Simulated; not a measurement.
# GePH5 (singlet): one geometry, many settings

What do other methods and options give for GePH5 (singlet) at this geometry, and how long do they take?

Computed with an electronic-structure code, Gaussian basis. Level: the settings change from run to run.

12 further runs of the same task are left out: 6 that didn't finish, 6 set aside as unsound or not needed.

## Step 1: What is computed

The geometry is a PBE0/def2-TZVP stationary point (not a proven minimum). No spin-orbit coupling is included. The filled d shell of Ge may be among the frozen orbitals whatever the setting's name suggests; the logs give the count.

7 atoms, charge 0, spin multiplicity 1.

Atoms are counted from 1 here; the program's logs count them from 0.

Bond lengths: Ge1–P2 2.322 Å, Ge1–H3 1.537 Å, Ge1–H4 1.537 Å, Ge1–H5 1.538 Å, P2–H6 1.421 Å, P2–H7 1.421 Å. Angles: P2–Ge1–H3 108.1°, P2–Ge1–H4 108.1°, P2–Ge1–H5 113.2°, H3–Ge1–H4 109.0°, H3–Ge1–H5 109.2°, H4–Ge1–H5 109.2°, Ge1–P2–H6 93.8°, Ge1–P2–H7 93.8°, H6–P2–H7 93.1°.

As a file:

| atom | x (Å) | y (Å) | z (Å) |
| --- | --- | --- | --- |
| Ge1 | -0.0194 | 0.0000 | 0.6923 |
| P2 | 0.1032 | 0.0000 | -1.6269 |
| H3 | 0.7081 | -1.2513 | 1.2097 |
| H4 | 0.7081 | 1.2513 | 1.2097 |
| H5 | -1.4630 | 0.0000 | 1.2228 |
| H6 | -0.8631 | -1.0313 | -1.7718 |
| H7 | -0.8631 | 1.0313 | -1.7718 |

## Step 2: MP2 on RHF/cc-pVDZ

in.yaml

```yaml
crystal:
  periodic: [false, false, false]
  atoms:
    - {symbol: Ge, position_ang: [-0.019400, 0.000000, 0.692332]}
    - {symbol: P, position_ang: [0.103187, -0.000001, -1.626866]}
    - {symbol: H, position_ang: [0.708145, -1.251254, 1.209657]}
    - {symbol: H, position_ang: [0.708144, 1.251256, 1.209656]}
    - {symbol: H, position_ang: [-1.462963, 0.000000, 1.222775]}
    - {symbol: H, position_ang: [-0.863073, -1.031331, -1.771848]}
    - {symbol: H, position_ang: [-0.863074, 1.031328, -1.771848]}
basis:
  gaussian: {orbitals: cc-pVDZ}
magnetization: {spin_polarized: false}
correlation: {method: mp2, electrons: outside_noble_gas}
```

Run with:

```
$ dft run in.yaml --threads 1 --pin off --events-out ev --progress --plain --max-ram 2393MiB
```

The log of the run:

```text
Functional definition: HF
  name "HF"
  cite "Fock, Z. Phys. 61, 126 (1930) doi:10.1007/BF01340294"
  parent pbe
  exchange = exact_x
  correlation = 0
733 factors; integrals over basis functions are off by at most 1.2e-3 eV
mean field evaluation 1: about -65822.8438 eV, gradient 1.2e1 eV
mean field evaluation 2: about -65822.8484 eV, gradient 1.2e1 eV
mean field evaluation 4: about -65823.6657 eV, gradient 1.1e0 eV
mean field evaluation 8: about -65823.6731 eV, gradient 3.9e-4 eV
mean field -65823.67307404 eV, -2418.9753685828 hartree, gradient 2.3e-6 eV, S^2 0.000000; 0 other end points of the search recorded, 0 dependent functions left out
19 core orbitals not correlated: weight in the atoms' cores, before any rotation towards them, 0.999 or more for the frozen orbitals, at most 0.000 for the correlated occupied ones
reference -65823.67307404 eV, -2418.9753685828 hartree; 7, 7 occupied and 44, 44 virtual orbitals, 733 factors
second order -6.23109520 eV of doubles, -0.00000000 eV of singles
Total energy: -65829.90416923 eV, -2419.2043571076 hartree
```

Run time: 4.4 s. Hardware: 1 thread of Intel Xeon at 2.50GHz, shared host.

## Step 3: HF/cc-pVDZ

in.yaml, as its differences from that of step 2:

```diff
@@ -13,2 +13,4 @@
 magnetization: {spin_polarized: false}
-correlation: {method: mp2, electrons: outside_noble_gas}
+hamiltonian: {xc: hf}
+accuracy: high
+output: {orbitals: {seedname: orbitals}}
```

Same command.

The log of the run:

```text
Functional definition: HF
  name "HF"
  cite "Fock, Z. Phys. 61, 126 (1930) doi:10.1007/BF01340294"
  parent pbe
  exchange = exact_x
  correlation = 0
1613 factors; integrals over basis functions are off by at most 4.5e-9 eV
mean field evaluation 1: about -65822.8380 eV, gradient 1.2e1 eV
mean field evaluation 2: about -65822.8473 eV, gradient 1.2e1 eV
mean field evaluation 4: about -65823.6661 eV, gradient 1.1e0 eV
mean field evaluation 8: about -65823.6732 eV, gradient 8.9e-4 eV
mean field -65823.67323283 eV, -2418.9753744182 hartree, gradient 7.6e-8 eV, S^2 0.000000; 0 other end points of the search recorded, 0 dependent functions left out
reference -65823.67323283 eV, -2418.9753744182 hartree; 26, 26 occupied and 44, 44 virtual orbitals, 1613 factors
Total energy: -65823.67323283 eV, -2418.9753744182 hartree
```

Wall time 8.6 s (1 thread of Intel Xeon at 2.50GHz, shared host).

## Step 4: CCSD/cc-pVDZ

in.yaml, as its differences from that of step 3:

```diff
@@ -12,5 +12,5 @@
   gaussian: {orbitals: cc-pVDZ}
-magnetization: {spin_polarized: false}
-hamiltonian: {xc: hf}
-accuracy: high
-output: {orbitals: {seedname: orbitals}}
+magnetization: {spin_polarized: true, initial_magnetization: 0}
+hamiltonian: {xc: {name: r2SCAN}}
+correlation: {method: ccsd, electrons: outside_noble_gas}
+scf: {lower_state_search: off}
```

The command is unchanged.

The log of the run, cut to the lines that bear on the results:

```text
Functional definition: r2SCAN
  name "r2SCAN"
  cite "Furness, Kaplan, Ning, Perdew & Sun, J. Phys. Chem. Lett. 11, 8208 (2020) doi:10.1021/acs.jpclett.0c02405"
  cite "Furness, Kaplan, Ning, Perdew & Sun, J. Phys. Chem. Lett. 11, 9248 (2020) doi:10.1021/acs.jpclett.0c03077"
  parent r2scan
[...]
733 factors; integrals over basis functions are off by at most 1.2e-3 eV
[...]
mean field -65886.28435077 eV, -2421.2762905632 hartree, gradient 2.7e-6 eV, S^2 0.000000; 0 other end points of the search recorded, 0 dependent functions left out
19 core orbitals not correlated: weight in the atoms' cores, before any rotation towards them, 0.999 or more for the frozen orbitals, at most 0.000 for the correlated occupied ones
reference -65823.02841329 eV, -2418.9516777375 hartree; 7, 7 occupied and 44, 44 virtual orbitals, 733 factors
second order -6.51607539 eV of doubles, -0.30389741 eV of singles
cycle   1  -7.57500630 eV  change   -7.6e-1 eV  update   6.4e-2
[...]
cycle   8  -7.87278276 eV  change   -6.2e-6 eV  update   1.3e-5
Total energy: -65830.90119606 eV, -2419.2409971676 hartree
Checks for a lower state left out: stability, starts, cluster_reference, orbital_swaps, neighbouring_geometries, increment
```

It took 12 s on 1 thread of Intel Xeon at 2.50GHz, shared host.

From the report: ⟨S²⟩ of the determinant 0.000 (pure singlet: 0.00); correlation -7.8728 eV; T1 0.018; largest double amplitude 0.04. The orbitals are Kohn-Sham ones, so correlation energy and T1 don't compare with those on Hartree-Fock orbitals.

## Step 5: CASSCF(4,3)/STO-3G

in.yaml, as its differences from that of step 4:

```diff
@@ -11,6 +11,4 @@
 basis:
-  gaussian: {orbitals: cc-pVDZ}
-magnetization: {spin_polarized: true, initial_magnetization: 0}
-hamiltonian: {xc: {name: r2SCAN}}
-correlation: {method: ccsd, electrons: outside_noble_gas}
-scf: {lower_state_search: off}
+  gaussian: {orbitals: STO-3G}
+correlation: {active_space: {window: {electrons: 4, orbitals: 3}, states: [{multiplicity: 1, weights: [1, 0.5]}]}}
+output: {forces: true}
```

Same command.

The log of the run, cut to the lines that bear on the results:

```text
Functional definition: HF
  name "HF"
  cite "Fock, Z. Phys. 61, 126 (1930) doi:10.1007/BF01340294"
  parent pbe
[...]
486 factors; integrals over basis functions are off by at most 3.5e-8 eV
[...]
mean field -65078.39890264 eV, -2391.5870479490 hartree, gradient 3.3e-6 eV, S^2 0.000000; 0 other end points of the search recorded, 0 dependent functions left out
reference -65078.39890264 eV, -2391.5870479490 hartree; 26, 26 occupied and 6, 6 virtual orbitals, 486 factors
state -65078.70938715 eV, -2391.5984580441 hartree
state -65068.38285538 eV, -2391.2189650013 hartree
[...]
Total energy: -65075.26720989 eV, -2391.4719603632 hartree
Atom 0 at    -0.019400     0.000000     0.692332 Å, force     0.179313     0.000002     4.248297 eV/Å
Atom 1 at     0.103187    -0.000001    -1.626866 Å, force    -2.673249    -0.000003    -2.671334 eV/Å
Atom 2 at     0.708145    -1.251254     1.209657 Å, force    -1.026895     1.766563    -0.455250 eV/Å
Atom 3 at     0.708144     1.251256     1.209656 Å, force    -1.026893    -1.766564    -0.455248 eV/Å
Atom 4 at    -1.462963     0.000000     1.222775 Å, force     1.977615     0.000001    -0.467986 eV/Å
Atom 5 at    -0.863073    -1.031331    -1.771848 Å, force     1.285054     0.640454    -0.099239 eV/Å
Atom 6 at    -0.863074     1.031328    -1.771848 Å, force     1.285055    -0.640453    -0.099239 eV/Å
Dipole moment:    -0.044461    -0.000000    -0.225463 e Å
```

Run time: 3.1 s. Hardware: 1 thread of Intel Xeon at 2.50GHz, shared host.

From the report: 9 determinants; active occupations (of the averaged states) 1.98, 1.66, 0.36.

## Step 6: MRCISD+Q(4,4)/STO-3G

in.yaml, as its differences from that of step 5:

```diff
@@ -12,3 +12,3 @@
   gaussian: {orbitals: STO-3G}
-correlation: {active_space: {window: {electrons: 4, orbitals: 3}, states: [{multiplicity: 1, weights: [1, 0.5]}]}}
-output: {forces: true}
+correlation: {method: fic_mrcisd_q, electrons: all, active_space: {window: {electrons: 4, orbitals: 4}}}
+scf: {lower_state_search: light}
```

Same command.

The log of the run, cut to the lines that bear on the results:

```text
Functional definition: HF
  name "HF"
  cite "Fock, Z. Phys. 61, 126 (1930) doi:10.1007/BF01340294"
  parent pbe
[...]
343 factors; integrals over basis functions are off by at most 2.3e-5 eV
[...]
mean field -65078.39871437 eV, -2391.5870410301 hartree, gradient 2.9e-6 eV, S^2 0.000000; 0 other end points of the search recorded, 0 dependent functions left out
reference -65078.39871437 eV, -2391.5870410301 hartree; 26, 26 occupied and 6, 6 virtual orbitals, 343 factors
state -65079.42264842 eV, -2391.6246699123 hartree
contracted CI cycle   1: correlation 0.00000000 eV, 0.0000000000 hartree, residual 9.57e0 eV
contracted CI cycle   2: correlation -1.93137451 eV, -0.0709767042 hartree, residual 2.59e0 eV
contracted CI cycle   3: correlation -2.01146771 eV, -0.0739200750 hartree, residual 5.77e-1 eV
contracted CI cycle   4: correlation -2.01550620 eV, -0.0740684869 hartree, residual 1.73e-1 eV
[...]
contracted CI cycle   4: correlation -2.18710817 eV, -0.0803747427 hartree, residual 1.54e-1 eV
contracted CI cycle   5: correlation -2.18744043 eV, -0.0803869533 hartree, residual 5.56e-2 eV
contracted CI cycle   6: correlation -2.18747721 eV, -0.0803883047 hartree, residual 1.49e-2 eV
contracted CI cycle   7: correlation -2.18747990 eV, -0.0803884037 hartree, residual 5.62e-3 eV
contracted CI cycle   8: correlation -2.18748027 eV, -0.0803884172 hartree, residual 1.89e-3 eV
state -65079.24034049 eV, -2391.6179702195 hartree; corrected -65081.55697620 eV, -2391.7031050116 hartree
state -65079.24034049 eV, -2391.6179702195 hartree; corrected -65081.55697620 eV, -2391.7031050116 hartree
the orbitals are reached from a further start. From the first start the search ends at -65079.42262231 eV, -2391.6246689528 hartree
WARN: the results are in doubt because another end's mean lies 0.182 eV lower, and its corrected mean 0.005 eV higher
Total energy: -65081.55697620 eV, -2391.7031050116 hartree
In doubt: another end's mean lies 0.182 eV lower, and its corrected mean 0.005 eV higher
```

Wall time 6.5 s (1 thread of Intel Xeon at 2.50GHz, shared host).

From the report: 36 determinants; active occupations 1.97, 1.97, 0.03, 0.03. The program marks this result as in doubt; its last lines say why.

## Step 7: BCCD/cc-pVDZ

in.yaml, as its differences from that of step 6:

```diff
@@ -11,4 +11,7 @@
 basis:
-  gaussian: {orbitals: STO-3G}
-correlation: {method: fic_mrcisd_q, electrons: all, active_space: {window: {electrons: 4, orbitals: 4}}}
-scf: {lower_state_search: light}
+  gaussian: {orbitals: cc-pVDZ}
+magnetization: {spin_polarized: false}
+hamiltonian: {xc: {name: PBE}}
+correlation: {method: bccd, electrons: outside_noble_gas}
+accuracy: high
+output: {forces: true}
```

Same command.

The log of the run, cut to the lines that bear on the results:

```text
Functional definition: PBE
  name "PBE"
  cite "Perdew, Burke & Ernzerhof, Phys. Rev. Lett. 77, 3865 (1996) doi:10.1103/PhysRevLett.77.3865"
  parent pbe
[...]
1613 factors; integrals over basis functions are off by at most 4.5e-9 eV
[...]
mean field -65874.08933729 eV, -2420.8281320839 hartree, gradient 1.5e-8 eV, S^2 0.000000; 0 other end points of the search recorded, 0 dependent functions left out
19 core orbitals not correlated: weight in the atoms' cores, before any rotation towards them, 0.999 or more for the frozen orbitals, at most 0.000 for the correlated occupied ones
reference -65822.82625189 eV, -2418.9442484428 hartree; 7, 7 occupied and 44, 44 virtual orbitals, 1613 factors
second order -6.55992043 eV of doubles, -0.37606975 eV of singles
cycle   1  -7.69012721 eV  change   -7.6e-1 eV  update   6.5e-2
[...]
cycle  20  -7.98283614 eV  change  -1.4e-10 eV  update  6.2e-10
[...]
Total energy: -65830.80908802 eV, -2419.2376122599 hartree
Atom 0 at    -0.019400     0.000000     0.692332 Å, force    -0.002551     0.000000     0.229755 eV/Å
Atom 1 at     0.103187    -0.000001    -1.626866 Å, force     0.235832    -0.000000    -0.333826 eV/Å
Atom 2 at     0.708145    -1.251254     1.209657 Å, force     0.058335    -0.107680     0.062213 eV/Å
Atom 3 at     0.708144     1.251256     1.209656 Å, force     0.058335     0.107680     0.062213 eV/Å
Atom 4 at    -1.462963     0.000000     1.222775 Å, force    -0.113089    -0.000000     0.049465 eV/Å
Atom 5 at    -0.863073    -1.031331    -1.771848 Å, force    -0.118432    -0.181191    -0.034910 eV/Å
Atom 6 at    -0.863074     1.031328    -1.771848 Å, force    -0.118432     0.181191    -0.034911 eV/Å
Dipole moment:    -0.132591    -0.000000     0.053370 e Å
```

Run time: 53 s. Hardware: 1 thread of Intel Xeon at 2.50GHz, shared host; peak memory 0.39 GiB.

From the report: correlation -7.9828 eV; largest double amplitude 0.04.

## Step 8: All runs side by side

Where basis and cores are those of an earlier RCCSDT(Q)/cc-pVDZ run (-65831.4029 eV), and the state is the same kind, the miss against it is given. † marks a result that the program doubts.

| level | correlated | functions | energy (eV) | from RCCSDT(Q) (meV) | time |
| --- | --- | --- | --- | --- | --- |
| MP2 on RHF/cc-pVDZ | outside noble gas | 70 | -65829.9042 | 1498.7 | 4.4 s |
| HF/cc-pVDZ |  | 70 | -65823.6732 | 7729.7 | 8.6 s |
| CCSD/cc-pVDZ (on r2SCAN orbitals) | outside noble gas | 70 | -65830.9012 | 501.7 | 12 s |
| CASSCF(4,3)/STO-3G (mean of several states) |  | 32 | -65075.2672 |  | 3.1 s |
| MRCISD+Q(4,4)/STO-3G † | all | 32 | -65081.5570 |  | 6.5 s |
| BCCD/cc-pVDZ (on PBE orbitals) | outside noble gas | 70 | -65830.8091 | 593.8 | 53 s |

## Step 9: Outcome

```
quantity                                               value
    runs                                                   6
quickest  CASSCF(4,3)/STO-3G (mean of several states), 3.1 s
 slowest                BCCD/cc-pVDZ (on PBE orbitals), 53 s
```

In words: Total energies in different bases, with other cores or another treatment of relativity can't be set against each other. BCCD/cc-pVDZ (on PBE orbitals) took 17 times as long as CASSCF(4,3)/STO-3G (mean of several states); the jobs differ in more than the method. Among the correlated runs with a miss given, it spans +502 to +1499 meV. Hartree-Fock, CASSCF and CASCI lack dynamic correlation by design. Cores frozen from Kohn-Sham orbitals shift the total energy.
